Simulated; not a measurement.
# ClH2OSSi radical: a short trajectory

What does ClH2OSSi radical do in its first 30 fs with a Langevin thermostat, with the temperature set to 500 K?

Method: revPBE/6-31G*; program: unnamed code, Gaussian basis.

## Step 1: Structure used throughout

The structure was relaxed beforehand with PBE0-D4 in a triple-zeta def2 set.

SMILES `O[SiH]([S])Cl`, 6 atoms, charge 0, spin multiplicity 2.

Atoms are counted from 1 here; the program's logs count them from 0.

Bond lengths: O1–Si2 1.627 Å, O1–H5 0.960 Å, Si2–S3 2.113 Å, Si2–Cl4 2.054 Å, Si2–H6 1.471 Å. Angles: Si2–O1–H5 117.9°, O1–Si2–S3 113.5°, O1–Si2–Cl4 112.7°, O1–Si2–H6 105.3°, S3–Si2–Cl4 101.4°, S3–Si2–H6 115.0°, Cl4–Si2–H6 109.2°.

## Step 2: Dynamics

in.yaml reads:

```yaml
crystal:
  periodic: [false, false, false]
  atoms:
    - {symbol: O, position_ang: [-1.095110, 0.265840, -0.773168]}
    - {symbol: Si, position_ang: [0.366332, 0.061960, -0.087040]}
    - {symbol: S, position_ang: [0.499569, 0.863927, 1.863232]}
    - {symbol: Cl, position_ang: [0.813211, -1.913404, 0.256287]}
    - {symbol: H, position_ang: [-1.870183, 0.042250, -0.252723]}
    - {symbol: H, position_ang: [1.328181, 0.615327, -1.052687]}
basis:
  gaussian: {orbitals: "6-31G*"}
magnetization: {spin_polarized: true, initial_magnetization: 1}
hamiltonian: {xc: {name: revPBE}}
md: {timestep: 1 fs, n_steps: 30, ensemble: nvt_langevin, temperature: 500, initial_velocities: maxwell_boltzmann, friction: 0.01, seed: 501}
```

Started as:

```bash
dft run in.yaml --threads 4 --pin off --events-out ev --progress --plain --max-ram 10444MiB
```

The log of the run:

```text
Functional definition: revPBE
  name "revPBE"
  cite "Zhang & Yang, Phys. Rev. Lett. 80, 890 (1998) doi:10.1103/PhysRevLett.80.890"
  cite "Perdew, Burke & Ernzerhof, Phys. Rev. Lett. 77, 3865 (1996) doi:10.1103/PhysRevLett.77.3865"
  parameter kappa = 1.245
  parameter beta = 0.06672455060314922
  exchange = pbe_x(kappa = kappa, mu = beta*pi^2/3)
  correlation = pbe_c(beta = beta)
866 factors; their error is unknown
mean field evaluation 1: about -33304.1895 eV, gradient 3.7e1 eV
mean field evaluation 2: about -33260.9744 eV, gradient 9.9e1 eV
mean field evaluation 4: about -33308.8062 eV, gradient 6.7e0 eV
mean field evaluation 8: about -33309.1287 eV, gradient 8.7e-2 eV
mean field evaluation 16: about -33309.0716 eV, gradient 1.4e-3 eV
mean field evaluation 32: about -33309.0619 eV, gradient 9.7e-1 eV
mean field -33309.07159691 eV, -1224.0858034868 hartree, gradient 3.8e-6 eV, S^2 0.752353; 4 other end points of the search recorded, 0 dependent functions left out
the calculation of the forces begins
reference -33309.07163738 eV, -1224.0858049741 hartree; 29, 28 occupied and 47, 48 virtual orbitals, 866 factors
md step     0: t =     0.00 fs  T =   416.7 K  F+E_penalty+E_count = -33309.07159691 eV  E_kin = 0.323150 eV  (97 SCF iters)
these checks for a lower state are left out or cut short: starts, cluster_reference, orbital_swaps, neighbouring_geometries, increment
866 factors; their error is unknown
mean field -33309.05978194 eV, -1224.0853692946 hartree, gradient 9.8e-6 eV, S^2 0.752361; 0 other end points of the search recorded, 0 dependent functions left out
the calculation of the forces begins
reference -33309.05982235 eV, -1224.0853707796 hartree; 29, 28 occupied and 47, 48 virtual orbitals, 866 factors
md step     1: t =     1.00 fs  T =   416.2 K  F+E_penalty+E_count = -33309.05978194 eV  E_kin = 0.322793 eV  (41 SCF iters)
these checks for a lower state are left out or cut short: starts, cluster_reference, orbital_swaps, neighbouring_geometries, increment
866 factors; their error is unknown
mean field -33309.05559148 eV, -1224.0852152981 hartree, gradient 8.8e-6 eV, S^2 0.752369; 0 other end points of the search recorded, 0 dependent functions left out
the calculation of the forces begins
reference -33309.05563187 eV, -1224.0852167826 hartree; 29, 28 occupied and 47, 48 virtual orbitals, 866 factors
md step     2: t =     2.00 fs  T =   424.0 K  F+E_penalty+E_count = -33309.05559148 eV  E_kin = 0.328803 eV  (38 SCF iters)
[... from here on, the SCF cycles and remarks between the steps are left out ...]
md step     3: t =     3.00 fs  T =   406.0 K  F+E_penalty+E_count = -33309.05781896 eV  E_kin = 0.314907 eV  (39 SCF iters)
md step     4: t =     4.00 fs  T =   439.8 K  F+E_penalty+E_count = -33309.05687567 eV  E_kin = 0.341054 eV  (39 SCF iters)
md step     5: t =     5.00 fs  T =   482.4 K  F+E_penalty+E_count = -33309.05474034 eV  E_kin = 0.374155 eV  (38 SCF iters)
md step     6: t =     6.00 fs  T =   502.9 K  F+E_penalty+E_count = -33309.06078089 eV  E_kin = 0.390033 eV  (39 SCF iters)
md step     7: t =     7.00 fs  T =   529.2 K  F+E_penalty+E_count = -33309.06615432 eV  E_kin = 0.410399 eV  (41 SCF iters)
md step     8: t =     8.00 fs  T =   489.0 K  F+E_penalty+E_count = -33309.05630242 eV  E_kin = 0.379262 eV  (40 SCF iters)
md step     9: t =     9.00 fs  T =   485.0 K  F+E_penalty+E_count = -33309.03577882 eV  E_kin = 0.376114 eV  (41 SCF iters)
md step    10: t =    10.00 fs  T =   501.8 K  F+E_penalty+E_count = -33309.02740267 eV  E_kin = 0.389205 eV  (41 SCF iters)
md step    11: t =    11.00 fs  T =   492.1 K  F+E_penalty+E_count = -33309.03167405 eV  E_kin = 0.381658 eV  (41 SCF iters)
md step    12: t =    12.00 fs  T =   493.3 K  F+E_penalty+E_count = -33309.02951451 eV  E_kin = 0.382572 eV  (41 SCF iters)
md step    13: t =    13.00 fs  T =   491.3 K  F+E_penalty+E_count = -33309.02179122 eV  E_kin = 0.381032 eV  (42 SCF iters)
md step    14: t =    14.00 fs  T =   457.6 K  F+E_penalty+E_count = -33309.01618686 eV  E_kin = 0.354930 eV  (40 SCF iters)
md step    15: t =    15.00 fs  T =   414.9 K  F+E_penalty+E_count = -33309.01238527 eV  E_kin = 0.321766 eV  (40 SCF iters)
md step    16: t =    16.00 fs  T =   421.0 K  F+E_penalty+E_count = -33309.00929521 eV  E_kin = 0.326515 eV  (41 SCF iters)
md step    17: t =    17.00 fs  T =   384.2 K  F+E_penalty+E_count = -33308.99205909 eV  E_kin = 0.297952 eV  (41 SCF iters)
md step    18: t =    18.00 fs  T =   404.8 K  F+E_penalty+E_count = -33308.96290862 eV  E_kin = 0.313937 eV  (42 SCF iters)
md step    19: t =    19.00 fs  T =   385.8 K  F+E_penalty+E_count = -33308.93868649 eV  E_kin = 0.299212 eV  (40 SCF iters)
md step    20: t =    20.00 fs  T =   378.9 K  F+E_penalty+E_count = -33308.91864998 eV  E_kin = 0.293873 eV  (40 SCF iters)
md step    21: t =    21.00 fs  T =   386.8 K  F+E_penalty+E_count = -33308.89412184 eV  E_kin = 0.299954 eV  (40 SCF iters)
md step    22: t =    22.00 fs  T =   360.8 K  F+E_penalty+E_count = -33308.86466711 eV  E_kin = 0.279828 eV  (41 SCF iters)
md step    23: t =    23.00 fs  T =   362.3 K  F+E_penalty+E_count = -33308.84089173 eV  E_kin = 0.280991 eV  (40 SCF iters)
md step    24: t =    24.00 fs  T =   402.8 K  F+E_penalty+E_count = -33308.83376424 eV  E_kin = 0.312410 eV  (41 SCF iters)
md step    25: t =    25.00 fs  T =   419.6 K  F+E_penalty+E_count = -33308.83357267 eV  E_kin = 0.325435 eV  (43 SCF iters)
md step    26: t =    26.00 fs  T =   376.9 K  F+E_penalty+E_count = -33308.83089705 eV  E_kin = 0.292271 eV  (42 SCF iters)
md step    27: t =    27.00 fs  T =   381.6 K  F+E_penalty+E_count = -33308.82651580 eV  E_kin = 0.295988 eV  (43 SCF iters)
md step    28: t =    28.00 fs  T =   349.6 K  F+E_penalty+E_count = -33308.82870318 eV  E_kin = 0.271144 eV  (42 SCF iters)
md step    29: t =    29.00 fs  T =   306.9 K  F+E_penalty+E_count = -33308.84507395 eV  E_kin = 0.238041 eV  (40 SCF iters)
these checks for a lower state are left out or cut short: starts, cluster_reference, orbital_swaps, neighbouring_geometries, increment
866 factors; their error is unknown
mean field evaluation 352: about -33308.8702 eV, gradient 7.2e-2 eV
mean field -33308.87020132 eV, -1224.0784023354 hartree, gradient 1.3e-5 eV, S^2 0.752457; 0 other end points of the search recorded, 0 dependent functions left out
the calculation of the forces begins
reference -33308.87024243 eV, -1224.0784038460 hartree; 29, 28 occupied and 47, 48 virtual orbitals, 866 factors
866 factors; their error is unknown
mean field evaluation 384: about -33308.8702 eV, gradient 1.3e-5 eV
mean field -33308.87020132 eV, -1224.0784023354 hartree, gradient 1.3e-5 eV, S^2 0.752457; 7 other end points of the search recorded, 0 dependent functions left out
the calculation of the forces begins
reference -33308.87024243 eV, -1224.0784038460 hartree; 29, 28 occupied and 47, 48 virtual orbitals, 866 factors
md step    30: t =    30.00 fs  T =   309.3 K  F+E_penalty+E_count = -33308.87020132 eV  E_kin = 0.239916 eV  (128 SCF iters)
Total energy: -33308.87024243 eV, -1224.0784038460 hartree
Atom 0 at    -1.017548     0.458309    -0.869447 Å, force     1.637143     0.088051    -0.405369 eV/Å
Atom 1 at     0.490671     0.103398    -0.139796 Å, force    -1.630338    -1.150880    -0.491572 eV/Å
Atom 2 at     0.576873     0.860726     1.814610 Å, force     0.247679     0.161199     0.348330 eV/Å
Atom 3 at     0.653654    -2.070298     0.333551 Å, force     0.054342     1.342377    -0.389795 eV/Å
Atom 4 at    -1.907299     0.223244    -0.566051 Å, force     0.041819    -0.253106     0.548221 eV/Å
Atom 5 at     1.515634     0.505533    -1.182930 Å, force    -0.350645    -0.187641     0.390186 eV/Å
Dipole moment:    -0.227383     0.195547    -0.156778 e Å
```

Run time: 15 s. Hardware: 4 threads of AMD EPYC 9R45, shared host.

## Step 3: Frames and traces

One row in 2; energies are counted from the first frame:

```tsv
time (fs)	T (K)	potential (meV)	Si2–Cl4 (Å)
0.0	417	0.0	2.054
2.0	424	16.0	2.063
4.0	440	14.7	2.073
6.0	503	10.8	2.085
8.0	489	15.3	2.097
10.0	502	44.2	2.113
12.0	493	42.1	2.131
14.0	458	55.4	2.147
16.0	421	62.3	2.160
18.0	405	108.7	2.172
20.0	379	152.9	2.185
22.0	361	206.9	2.195
24.0	403	237.8	2.207
26.0	377	240.7	2.219
28.0	350	242.9	2.227
30.0	309	201.4	2.231
```

Positions (Å) and forces (eV/Å) at 30.0 fs:

```xyz
6

O    -1.018    0.458   -0.869    1.637    0.088   -0.405
Si    0.491    0.103   -0.140   -1.630   -1.151   -0.492
S     0.577    0.861    1.815    0.248    0.161    0.348
Cl    0.654   -2.070    0.334    0.054    1.342   -0.390
H    -1.907    0.223   -0.566    0.042   -0.253    0.548
H     1.516    0.506   -1.183   -0.351   -0.188    0.390
```

## Step 4: Summary of results

```
                         quantity                          value
                           length             30 steps of 1.0 fs
temperature, first and last frame                     417, 309 K
         temperature, second half  mean 378 K, from 307 to 421 K
           swing of the potential                        245 meV
                 range of Si2–Cl4               2.054 to 2.231 Å
```

In words: The temperature starts at 417 K and ranges from 307 to 529 K; in so small a system it swings widely. The first value differs from the one set because the log counts other degrees of freedom than the draw of velocities did. Si2–Cl4 swings most, by 0.18 Å; no bond breaks. A run of 30 fs gives no averages.
